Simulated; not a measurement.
# Ti2H2Pd: what changed settings do, part 2 of 2

Aim: change settings of a sound input for Ti2H2Pd at random, sound and unsound, see how each run ends, and step back from each failure until it runs.

DFT PBE, scalar-relativistic, plane waves, PAW for the reference; the trials change it, as their inputs show. Earlier steps stand in the parts before.

These settings were drawn at random to show what each does; none of the numbers is a converged property of the crystal.

The input of step 2, to which the differences refer:

```yaml
crystal:
  lattice:
    - [-1.429498, 1.429498, 6.266405]
    - [1.429498, -1.429498, 6.266405]
    - [1.429498, 1.429498, -6.266405]
  atoms:
    - { symbol: Ti, position: [0.659677, 0.659677, 0.0] }
    - { symbol: Ti, position: [0.340323, 0.340323, 0.0] }
    - { symbol: H, position: [0.186132, 0.186132, 0.0] }
    - { symbol: H, position: [0.813868, 0.813868, 0.0] }
    - { symbol: Pd, position: [0.0, 0.0, 0.0] }
basis:
  ecutwfc: 420
kpoints:
  mp_grid: { grid: [8, 8, 8] }
hamiltonian:
  xc: pbe
scf:
  occupations: { method: gaussian, width: 0.1 }
output:
  forces: true
  stress: true
  eigenvalues: true
```

**6. Trial 4**

input.yaml: that of step 2 with these lines changed.

```diff
@@ -10,11 +10,14 @@
     - { symbol: H, position: [0.813868, 0.813868, 0.0] }
-    - { symbol: Pd, position: [0.0, 0.0, 0.0] }
+    - { symbol: Pd, position: [0.0039895283, 0.0039895283, 0.0] }
+total_charge: 0.1
 basis:
-  ecutwfc: 420
+  ecutwfc: 150
 kpoints:
-  mp_grid: { grid: [8, 8, 8] }
+  mp_grid: { grid: [2, 2, 4] }
 hamiltonian:
   xc: pbe
+  dispersion: d3bj
 scf:
-  occupations: { method: gaussian, width: 0.1 }
+  occupations: { method: gaussian, width: 0.13 }
+  max_iter: 300
 output:
@@ -23 +26,2 @@
   eigenvalues: true
+  optics: { e_range: [0, 10], sigma: 0.2 }
```

Command:

```
$ dft run input.yaml --threads 1 --pin off --max-ram 1331MiB --backend cpu --events-out ev --progress --plain --runs-dir out
```

Standard output (excerpt; [...] marks lines left out):

```text
Warning: basis.ecutwfc = 150 eV is below the records' recommended 420 eV, and the density's cutoff is lower with it unless basis.ecutrho_ratio is high enough to keep the records' density cutoff: compare with a run at a higher cutoff
Warning: crystal.symmetry: narrowed to the stabiliser of the k-point mesh — unitary ops 8 → 4; excluded 4 operations that carry a point of the 2×2×4 mesh (shift [0, 0, 0]) off the mesh (the run samples exactly the mesh kpoints.mp_grid names, as under crystal.symmetry.detect: false, and [...]
Warning: RAYON_NUM_THREADS=1 ignored (pool sized by the plan → 1); use --threads N
[...]
Pseudopotentials: kind: paw
Pseudopotential: Ti, paw, valence charge 12, recommended cutoff 420 eV (normal), Ti.paw
Pseudopotential: H, paw, valence charge 1, recommended cutoff 420 eV (normal), H.paw
Pseudopotential: Pd, paw, valence charge 18, recommended cutoff 420 eV (normal), Pd.paw
Functional definition: PBE
[...]
Crystal: 5 atoms, lattice volume = 51.221 Å³
Basis set: ecut = 150 eV, 209 PW (Γ), FFT grids on a1+a3, a2+a3, a3, exchange–correlation on 30×30×54 points (8 copies of the dense FFT grid, shifted against one another)
Bands: 27, of which v1, the nominal top of the filled ones, is band 22 counted from 1 (21 counted from 0)
Symmetry: 4 space group operations
k-points: 8 of 16 (time reversal used)
[...]
SCF iter   1: F=—  HF=-11925.126225 eV  |F-HF|=—  |Δ(HF+E_count)|=         —  Δρ=3.77e-1  dr2=5.68e1  ethr=1.77e-3  ⟨swp⟩=4.4  Hψ=690  notcnv=0
[...]
SCF iter  14: F=-11902.264778 eV  HF=-11902.264778 eV  |F-HF|=0.00e0  |Δ(HF+E_count)|=  1.82e-11  Δρ=1.12e-7  dr2=5.90e-12  ethr=1.00e-12  ⟨swp⟩=7.4  Hψ=1006  notcnv=0
[...]
SCF converged after 14 iterations
Free energy (F): -11902.264778 eV
[...]
E sigma→0 (E₀):  -11902.247270 eV
Entropy (-TS):   -0.035016 eV (-7.003 meV/atom)
Fermi energy:    15.962884 eV
[...]
--- Forces (eV/Å), atoms counted from 1 ---
  atom   1  Ti    -0.00000000     0.00000000    -4.44794666
  atom   2  Ti     0.00000000    -0.00000000     2.97391381
  atom   3  H     -0.00000000     0.00000000    -0.53810128
  atom   4  H      0.00000000    -0.00000000     0.58720194
  atom   5  Pd    -0.00000000    -0.00000000     1.42465450
[...]
--- Stress (GPa, compression-positive) ---
      -39.889581       0.000127       0.000000
        0.000127     -39.889581       0.000000
        0.000000       0.000000     -58.489368
  P = ⅓ Tr σ = -46.0895 GPa (-460.895 kbar)
--- Band table (eV; the first three rows and the last of 8) ---
[... band rows left out ...]
[...]
```

Run time: 36 s. Hardware: 1 thread of an x86-64 CPU, shared host; peak memory 0.49 GiB.

The run converges in 14 SCF iterations on 8 irreducible k-points: pressure -46.09 GPa (with the neutralising background of the charged cell), largest force 4.448 eV/Å, no gap on the mesh. It warns that the cutoff lies under the recommended one; that the mesh lowers the symmetry.

**7. Trial 5**

Input file input.yaml:

```yaml
crystal:
  lattice:
    - [-1.429498, 1.429498, 6.266405]
    - [1.429498, -1.429498, 6.266405]
    - [1.429498, 1.429498, -6.266405]
  atoms:
    - { symbol: Ti, position: [1.405677, 1.123677, 0.565] }
    - { symbol: Ti, position: [1.086323, 0.804323, 0.565] }
    - { symbol: H, position: [0.932132, 0.650132, 0.565] }
    - { symbol: H, position: [1.559868, 1.277868, 0.565] }
    - { symbol: Pd, position: [0.746, 0.464, 0.565] }
basis:
  ecutwfc: 420
kpoints:
  mp_grid: { grid: [8, 8, 8] }
hamiltonian:
  xc: pbe
scf:
  occupations: { method: gaussian, width: 0.1 }
  max_iter: 30
  convergence: { dr2_threshold: "1e-10 eV" }
output:
  forces: true
  stress: true
  eigenvalues: true
```

Command:

```
$ dft run input.yaml --threads 1 --pin off --max-ram 1331MiB --backend cpu --events-out ev --progress --plain --runs-dir out
```

Standard output (excerpt; [...] marks lines left out):

```text
Warning: RAYON_NUM_THREADS=1 ignored (pool sized by the plan → 1); use --threads N
[...]
Pseudopotentials: kind: paw
Pseudopotential: Ti, paw, valence charge 12, recommended cutoff 420 eV (normal), Ti.paw
Pseudopotential: H, paw, valence charge 1, recommended cutoff 420 eV (normal), H.paw
Pseudopotential: Pd, paw, valence charge 18, recommended cutoff 420 eV (normal), Pd.paw
Functional definition: PBE
[...]
Crystal: 5 atoms, lattice volume = 51.221 Å³
Basis set: ecut = 420 eV, 985 PW (Γ), FFT grids on a1+a3, a2+a3, a3, exchange–correlation on 40×40×90 points (8 copies of the dense FFT grid, shifted against one another)
Bands: 27, of which v1, the nominal top of the filled ones, is band 22 counted from 1 (21 counted from 0)
Symmetry: 16 space group operations
Space group: I4/mmm (ITA 139), of the structure as read, at distance tolerance 3.7e-5 Å
k-points: 59 of 512
[...]
SCF iter   9: F=-12006.347163 eV  HF=-12006.347163 eV  |F-HF|=5.82e-11  |Δ(HF+E_count)|=  1.91e-10  Δρ=2.79e-7  dr2=7.27e-11  ethr=1.00e-12  ⟨swp⟩=4.1  Hψ=5732  notcnv=0
[...]
SCF converged after 9 iterations
Free energy (F): -12006.347163 eV
[...]
E sigma→0 (E₀):  -12006.338752 eV
Entropy (-TS):   -0.016821 eV (-3.364 meV/atom)
Fermi energy:    15.673431 eV
[...]
--- Forces (eV/Å), atoms counted from 1 ---
  atom   1  Ti     0.00000000    -0.00000000    -0.00215613
  atom   2  Ti     0.00000000    -0.00000000     0.00215613
  atom   3  H      0.00000000     0.00000000    -0.00119520
  atom   4  H      0.00000000    -0.00000000     0.00119520
  atom   5  Pd     0.00000000     0.00000000    -0.00000000
[...]
--- Stress (GPa, compression-positive) ---
       -1.044293       0.000000       0.000000
        0.000000      -1.044293      -0.000000
       -0.000000       0.000000      -0.469548
  P = ⅓ Tr σ = -0.8527 GPa (-8.527 kbar)
--- Band table (eV; the first three rows and the last of 59) ---
[... band rows left out ...]
[...]
```

Run time: 11 s. Hardware: 1 thread of an x86-64 CPU, shared host; peak memory 0.38 GiB.

The run converges in 9 SCF iterations on 59 irreducible k-points: the reference's energy to 0.01 meV per atom, pressure -0.85 GPa, largest force 0.002 eV/Å, no gap on the mesh.

**8. Trial 6**

input.yaml: that of step 2 with these lines changed.

```diff
@@ -13,2 +13,3 @@
   ecutwfc: 420
+  ecutrho_ratio: 5
 kpoints:
@@ -18,3 +19,3 @@
 scf:
-  occupations: { method: gaussian, width: 0.1 }
+  occupations: { method: tetrahedron_uncorrected }
 output:
```

Command:

```
$ dft run input.yaml --threads 1 --pin off --max-ram 1331MiB --backend cpu --events-out ev --progress --plain --runs-dir out
```

Standard output (excerpt; [...] marks lines left out):

```text
Warning: RAYON_NUM_THREADS=1 ignored (pool sized by the plan → 1); use --threads N
[...]
Pseudopotentials: kind: paw
Pseudopotential: Ti, paw, valence charge 12, recommended cutoff 420 eV (normal), Ti.paw
Pseudopotential: H, paw, valence charge 1, recommended cutoff 420 eV (normal), H.paw
Pseudopotential: Pd, paw, valence charge 18, recommended cutoff 420 eV (normal), Pd.paw
Functional definition: PBE
[...]
Crystal: 5 atoms, lattice volume = 51.221 Å³
Basis set: ecut = 420 eV, 985 PW (Γ), FFT grids on a1+a3, a2+a3, a3, exchange–correlation on 48×48×100 points (8 copies of the dense FFT grid, shifted against one another)
Bands: 27, of which v1, the nominal top of the filled ones, is band 22 counted from 1 (21 counted from 0)
Symmetry: 16 space group operations
Space group: I4/mmm (ITA 139), of the structure as read, at distance tolerance 3.7e-5 Å
k-points: 59 of 512
[...]
SCF iter   8: F=-12006.288386 eV  HF=-12006.288386 eV  |F-HF|=8.21e-9  |Δ(HF+E_count)|=   1.49e-8  Δρ=2.79e-6  dr2=9.42e-9  ethr=2.27e-10  ⟨swp⟩=3.4  Hψ=4665  notcnv=0
[...]
SCF converged after 8 iterations
Free energy (F): -12006.288386 eV
[...]
E sigma→0 (E₀):  -12006.288386 eV
Entropy (-TS):   -0.001303 eV (-0.261 meV/atom)
Fermi energy:    15.652373 eV
[...]
--- Forces (eV/Å), atoms counted from 1 ---
  atom   1  Ti    -0.00000000    -0.00000000     0.01928578
  atom   2  Ti     0.00000000    -0.00000000    -0.01928578
  atom   3  H      0.00000000     0.00000000    -0.01361753
  atom   4  H      0.00000000     0.00000000     0.01361753
  atom   5  Pd    -0.00000000     0.00000000     0.00000000
[...]
--- Stress (GPa, compression-positive) ---
       -0.575287      -0.000000       0.000000
       -0.000000      -0.575287       0.000000
        0.000000       0.000000      -0.973094
  P = ⅓ Tr σ = -0.7079 GPa (-7.079 kbar)
--- Band table (eV; the first three rows and the last of 59) ---
[... band rows left out ...]
[...]
```

Run time: 9.9 s. Hardware: 1 thread of an x86-64 CPU, shared host; peak memory 0.39 GiB.

The run converges in 8 SCF iterations on 59 irreducible k-points: energy 10.1 meV per atom above the reference, pressure -0.71 GPa, largest force 0.019 eV/Å, no gap on the mesh.

**9. Summary of the trials**

What follows sums up all 2 parts.

| trial | keys drawn | first outcome | set back | last run, energy against the reference (per atom) | its CPU time |
| --- | --- | --- | --- | --- | --- |
| 1 | the wavefunction cutoff, the SCF limits, the k-points, the occupations | converged | none | 4.90 meV | 5.9 s |
| 2 | the structure, the wavefunction cutoff, the k-points, the mixing, the density cutoff, the search for lower states, the spin settings, the functional | converged | none | n/a | 11 s |
| 3 | the wavefunction cutoff | converged | none | -0.25 meV | 8.3 s |
| 4 | the structure, the charge, the dispersion correction, the wavefunction cutoff, the SCF limits, the k-points, the occupations, the task | converged | none | n/a | 35 s |
| 5 | the structure, the SCF limits | converged | none | 0.00 meV | 10 s |
| 6 | the occupations, the density cutoff | converged | none | 10.1 meV | 9.8 s |

Of the 6 drawn inputs in this table 6 converged at once. Energies (at zero smearing) are compared only where functional, U, dispersion, potentials, charge, fields and number of atoms are the reference's. Settings here are deliberately varied, not converged.
